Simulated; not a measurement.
# AsBH5NO: single points with varied inputs

Aim: run AsBH5NO under a spread of inputs, and see what each costs and gives.

Program: an electronic-structure code, Gaussian basis. Level of theory: the settings change from run to run. These are calculated values, not measurements.

**1. The molecule**

The structure was relaxed beforehand with PBE0-D4 in a triple-zeta def2 set.

9 atoms, charge 0, spin multiplicity 1.

Atoms are counted from 1 here; the program's logs count them from 0.

Bond lengths: B1–As2 2.053 Å, B1–O4 1.535 Å, B1–H5 1.200 Å, B1–H6 1.200 Å, As2–N3 1.782 Å, As2–O4 2.081 Å, N3–H7 1.006 Å, N3–H8 1.008 Å, O4–H9 0.963 Å. Angles: As2–B1–O4 69.2°, As2–B1–H5 114.8°, As2–B1–H6 115.9°, O4–B1–H5 111.8°, O4–B1–H6 114.2°, H5–B1–H6 120.2°, B1–As2–N3 101.1°, B1–As2–O4 43.6°, N3–As2–O4 99.5°, As2–N3–H7 120.7°, As2–N3–H8 120.3°, H7–N3–H8 114.5°, B1–O4–As2 67.3°, B1–O4–H9 111.9°, As2–O4–H9 110.2°.

**2. PBE0-DH/aug-pcseg-2**

Options: atoms shaken by 0.03 Å.

File in.yaml:

```yaml
crystal:
  periodic: [false, false, false]
  atoms:
    - {symbol: B, position_ang: [-0.734808, 0.819067, -0.552261]}
    - {symbol: As, position_ang: [0.886535, 0.492481, 0.698634]}
    - {symbol: N, position_ang: [1.487638, -1.021520, 0.054536]}
    - {symbol: O, position_ang: [-1.176205, 0.064635, 0.746423]}
    - {symbol: H, position_ang: [-0.751888, 0.090624, -1.509494]}
    - {symbol: H, position_ang: [-1.146814, 1.954594, -0.660356]}
    - {symbol: H, position_ang: [1.822998, -1.744564, 0.668332]}
    - {symbol: H, position_ang: [1.118568, -1.348422, -0.784258]}
    - {symbol: H, position_ang: [-1.630130, 0.654204, 1.333239]}
basis:
  gaussian: {orbitals: aug-pcseg-2}
hamiltonian: {xc: {name: PBE0-DH}}
output: {forces: true}
```

The run is started by

```sh
dft run in.yaml --threads 4 --pin off --events-out ev --progress --plain --max-ram 10444MiB
```

What it wrote, shortened:

```text
Functional definition: PBE0-DH
  name "PBE0-DH"
  cite "Brémond & Adamo, J. Chem. Phys. 135, 024106 (2011) doi:10.1063/1.3604569"
  cite "Perdew, Burke & Ernzerhof, Phys. Rev. Lett. 77, 3865 (1996) doi:10.1103/PhysRevLett.77.3865"
[...]
1907 factors; integrals over basis functions are off by at most 6.6e-4 eV
[...]
mean field -65120.52366478 eV, -2393.1351044044 hartree, gradient 3.0e-6 eV, S^2 0.000000; 0 other end points of the search recorded, 0 dependent functions left out
12 core orbitals not correlated: weight in the atoms' cores, before any rotation towards them, 1.000 or more for the frozen orbitals, at most 0.000 for the correlated occupied ones
reference -65120.52369646 eV, -2393.1351055687 hartree; 17, 17 occupied and 283, 283 virtual orbitals, 1907 factors
second order -26.51643661 eV of doubles, -0.00000000 eV of singles
[...]
Total energy: -65123.83825104 eV, -2393.2569132027 hartree
Atom 0 at    -0.734808     0.819067    -0.552261 Å, force     0.005534    -0.126293     0.370251 eV/Å
Atom 1 at     0.886535     0.492481     0.698634 Å, force    -0.692837     0.718193     0.136466 eV/Å
Atom 2 at     1.487638    -1.021520     0.054536 Å, force     0.708939    -0.215889     1.226011 eV/Å
Atom 3 at    -1.176205     0.064635     0.746423 Å, force     0.591625     0.125887    -0.899129 eV/Å
Atom 4 at    -0.751888     0.090624    -1.509494 Å, force    -0.006456     0.080872     0.159180 eV/Å
Atom 5 at    -1.146814     1.954594    -0.660356 Å, force     0.130927    -0.411777     0.171742 eV/Å
Atom 6 at     1.822998    -1.744564     0.668332 Å, force    -0.007143     0.147696    -0.100255 eV/Å
Atom 7 at     1.118568    -1.348422    -0.784258 Å, force    -0.526021    -0.596581    -1.424073 eV/Å
Atom 8 at    -1.630130     0.654204     1.333239 Å, force    -0.204568     0.277891     0.359808 eV/Å
Dipole moment:     0.159375    -0.217449     0.296277 e Å
```

It took 33 s on 4 threads of Arm Neoverse V2, shared host; peak memory 1.3 GiB.

Largest force 1.631 eV/Å, dipole 1.92 D.

**3. B3LYP5/def2-TZVPP**

Options: charge +1, multiplicity 2, restricted open-shell orbitals, density fitting with cc-pVTZ-jkfit, a grid of angular degree 23.

File in.yaml:

```yaml
crystal:
  periodic: [false, false, false]
  atoms:
    - {symbol: B, position_ang: [-0.712692, 0.830846, -0.550460]}
    - {symbol: As, position_ang: [0.888403, 0.499610, 0.691152]}
    - {symbol: N, position_ang: [1.497115, -1.051604, 0.060353]}
    - {symbol: O, position_ang: [-1.149904, 0.083095, 0.716391]}
    - {symbol: H, position_ang: [-0.751532, 0.125633, -1.520652]}
    - {symbol: H, position_ang: [-1.102488, 1.964100, -0.611917]}
    - {symbol: H, position_ang: [1.847954, -1.758196, 0.685253]}
    - {symbol: H, position_ang: [1.171265, -1.402848, -0.826311]}
    - {symbol: H, position_ang: [-1.599622, 0.663066, 1.339191]}
basis:
  gaussian: {orbitals: def2-TZVPP, fitting: {mean_field: cc-pVTZ-jkfit}, final_grid: {core_spheres: 8, valence_spheres: 7, degree: 23}}
total_charge: 1
magnetization: {spin_polarized: false, initial_magnetization: 1}
hamiltonian: {xc: {name: B3LYP5}}
output: {forces: true}
```

Same command.

What it wrote, shortened:

```text
Functional definition: B3LYP5
  name "B3LYP5"
  cite "Stephens, Devlin, Chabalowski & Frisch, J. Phys. Chem. 98, 11623 (1994) doi:10.1021/j100096a001"
  cite "Becke, Phys. Rev. A 38, 3098 (1988) doi:10.1103/PhysRevA.38.3098"
  cite "Lee, Yang & Parr, Phys. Rev. B 37, 785 (1988) doi:10.1103/PhysRevB.37.785"
  cite "Vosko, Wilk & Nusair, Can. J. Phys. 58, 1200 (1980) doi:10.1139/p80-159"
[...]
594 factors; integrals over basis functions are off by at most 7.1e-1 eV
[...]
mean field -65124.94881776 eV, -2393.2977257769 hartree, gradient 6.7e-5 eV, S^2 0.750000; 1 other end points of the search recorded, 0 dependent functions left out
[...]
reference -65124.94903539 eV, -2393.2977337746 hartree; 29, 28 occupied and 182, 183 virtual orbitals, 594 factors
Total energy: -65124.94903539 eV, -2393.2977337746 hartree
Atom 0 at    -0.712692     0.830846    -0.550460 Å, force    -3.803055     0.442886    -0.667468 eV/Å
Atom 1 at     0.888403     0.499610     0.691152 Å, force     1.931271    -1.329477     0.686319 eV/Å
Atom 2 at     1.497115    -1.051604     0.060353 Å, force    -0.341134     0.885244     0.455003 eV/Å
Atom 3 at    -1.149904     0.083095     0.716391 Å, force     0.822645     0.341473    -1.151966 eV/Å
Atom 4 at    -0.751532     0.125633    -1.520652 Å, force     0.923903    -0.045385     0.235453 eV/Å
Atom 5 at    -1.102488     1.964100    -0.611917 Å, force     0.538006    -0.212871     0.145689 eV/Å
Atom 6 at     1.847954    -1.758196     0.685253 Å, force     0.407668    -0.167954     0.124544 eV/Å
Atom 7 at     1.171265    -1.402848    -0.826311 Å, force    -0.184672    -0.182137    -0.147183 eV/Å
Atom 8 at    -1.599622     0.663066     1.339191 Å, force    -0.294634     0.268221     0.319609 eV/Å
Dipole moment:    -0.012021    -0.116835     0.149832 e Å
```

Wall time 6.5 s (4 threads of Arm Neoverse V2, shared host); peak memory 0.64 GiB.

Largest force 3.887 eV/Å.

**4. revPBE0/x2c-TZVPPall**

Options: unrestricted orbitals, atoms shaken by 0.08 Å, D3(BJ) with three-body dispersion, the search for lower states set to full.

File in.yaml:

```yaml
crystal:
  periodic: [false, false, false]
  atoms:
    - {symbol: B, position_ang: [-0.763938, 0.832111, -0.592906]}
    - {symbol: As, position_ang: [0.786655, 0.502319, 0.719105]}
    - {symbol: N, position_ang: [1.511917, -1.026405, 0.103333]}
    - {symbol: O, position_ang: [-1.040486, 0.041836, 0.704999]}
    - {symbol: H, position_ang: [-0.835071, 0.039341, -1.381439]}
    - {symbol: H, position_ang: [-1.003077, 1.827665, -0.586201]}
    - {symbol: H, position_ang: [1.902454, -1.817921, 0.571045]}
    - {symbol: H, position_ang: [1.119470, -1.498370, -0.827275]}
    - {symbol: H, position_ang: [-1.639641, 0.653060, 1.251768]}
basis:
  gaussian: {orbitals: x2c-TZVPPall}
magnetization: {spin_polarized: true, initial_magnetization: 0}
hamiltonian: {xc: {name: revPBE0}, dispersion: d3bjatm}
scf: {lower_state_search: full}
```

Launched as before.

What it wrote, shortened:

```text
Functional definition: revPBE0
  name "revPBE0"
  cite "Zhang & Yang, Phys. Rev. Lett. 80, 890 (1998) doi:10.1103/PhysRevLett.80.890"
  cite "Adamo & Barone, J. Chem. Phys. 110, 6158 (1999) doi:10.1063/1.478522"
  cite "Perdew, Burke & Ernzerhof, Phys. Rev. Lett. 77, 3865 (1996) doi:10.1103/PhysRevLett.77.3865"
[...]
1184 factors; their error is unknown
[...]
mean field -65811.02142333 eV, -2418.5104289949 hartree, gradient 2.2e-5 eV, S^2 0.000000; 0 other end points of the search recorded, 0 dependent functions left out
reference -65811.02145983 eV, -2418.5104303361 hartree; 29, 29 occupied and 182, 182 virtual orbitals, 1184 factors
Total energy: -65811.42109204 eV, -2418.5251165490 hartree
Relativity: scalar
```

Run time: 5.5 s. Hardware: 4 threads of Arm Neoverse V2, shared host; peak memory 0.68 GiB.

⟨S²⟩ 0.000.

**5. B2PLYP/aug-pcseg-2**

Options: atoms shaken by 0.08 Å.

File in.yaml:

```yaml
crystal:
  periodic: [false, false, false]
  atoms:
    - {symbol: B, position_ang: [-0.680296, 0.924025, -0.693232]}
    - {symbol: As, position_ang: [0.934233, 0.587926, 0.708257]}
    - {symbol: N, position_ang: [1.476295, -1.028935, -0.000132]}
    - {symbol: O, position_ang: [-1.047308, 0.031704, 0.667964]}
    - {symbol: H, position_ang: [-0.732918, 0.157881, -1.623727]}
    - {symbol: H, position_ang: [-1.249671, 1.809512, -0.548075]}
    - {symbol: H, position_ang: [1.765082, -1.742808, 0.716437]}
    - {symbol: H, position_ang: [1.246564, -1.413064, -0.831555]}
    - {symbol: H, position_ang: [-1.607541, 0.713470, 1.333231]}
basis:
  gaussian: {orbitals: aug-pcseg-2}
hamiltonian: {xc: {name: B2PLYP}}
output: {forces: true}
```

The command is unchanged.

What it wrote, shortened:

```text
Functional definition: B2PLYP
  name "B2PLYP"
  cite "Grimme, J. Chem. Phys. 124, 034108 (2006) doi:10.1063/1.2148954"
  cite "Becke, Phys. Rev. A 38, 3098 (1988) doi:10.1103/PhysRevA.38.3098"
  cite "Lee, Yang & Parr, Phys. Rev. B 37, 785 (1988) doi:10.1103/PhysRevB.37.785"
[...]
1908 factors; integrals over basis functions are off by at most 8.7e-4 eV
[...]
mean field -65116.95052929 eV, -2393.0037940971 hartree, gradient 1.8e-6 eV, S^2 0.000000; 0 other end points of the search recorded, 0 dependent functions left out
12 core orbitals not correlated: weight in the atoms' cores, before any rotation towards them, 1.000 or more for the frozen orbitals, at most 0.000 for the correlated occupied ones
reference -65116.95071594 eV, -2393.0038009563 hartree; 17, 17 occupied and 283, 283 virtual orbitals, 1908 factors
second order -26.81922866 eV of doubles, -0.00000000 eV of singles
[...]
Total energy: -65124.19190768 eV, -2393.2699098444 hartree
Atom 0 at    -0.680296     0.924025    -0.693232 Å, force     1.964089    -4.589231     1.009295 eV/Å
Atom 1 at     0.934233     0.587926     0.708257 Å, force    -0.779258    -1.158491    -1.605318 eV/Å
Atom 2 at     1.476295    -1.028935    -0.000132 Å, force     1.637511     0.929021     5.200728 eV/Å
Atom 3 at    -1.047308     0.031704     0.667964 Å, force    -1.908581     3.133260     2.320809 eV/Å
Atom 4 at    -0.732918     0.157881    -1.623727 Å, force     0.235801     0.518363     0.183273 eV/Å
Atom 5 at    -1.249671     1.809512    -0.548075 Å, force    -1.810171     3.816365    -0.055131 eV/Å
Atom 6 at     1.765082    -1.742808     0.716437 Å, force    -0.429724     1.173008    -1.320886 eV/Å
Atom 7 at     1.246564    -1.413064    -0.831555 Å, force    -1.104860    -1.032268    -3.125802 eV/Å
Atom 8 at    -1.607541     0.713470     1.333231 Å, force     2.195192    -2.790027    -2.606969 eV/Å
Dipole moment:     0.046583    -0.049991     0.317682 e Å
```

It took 34 s on 4 threads of Arm Neoverse V2, shared host; peak memory 1.3 GiB.

Largest force 5.531 eV/Å, dipole 1.56 D.

(Continued in part 2 of 2.)
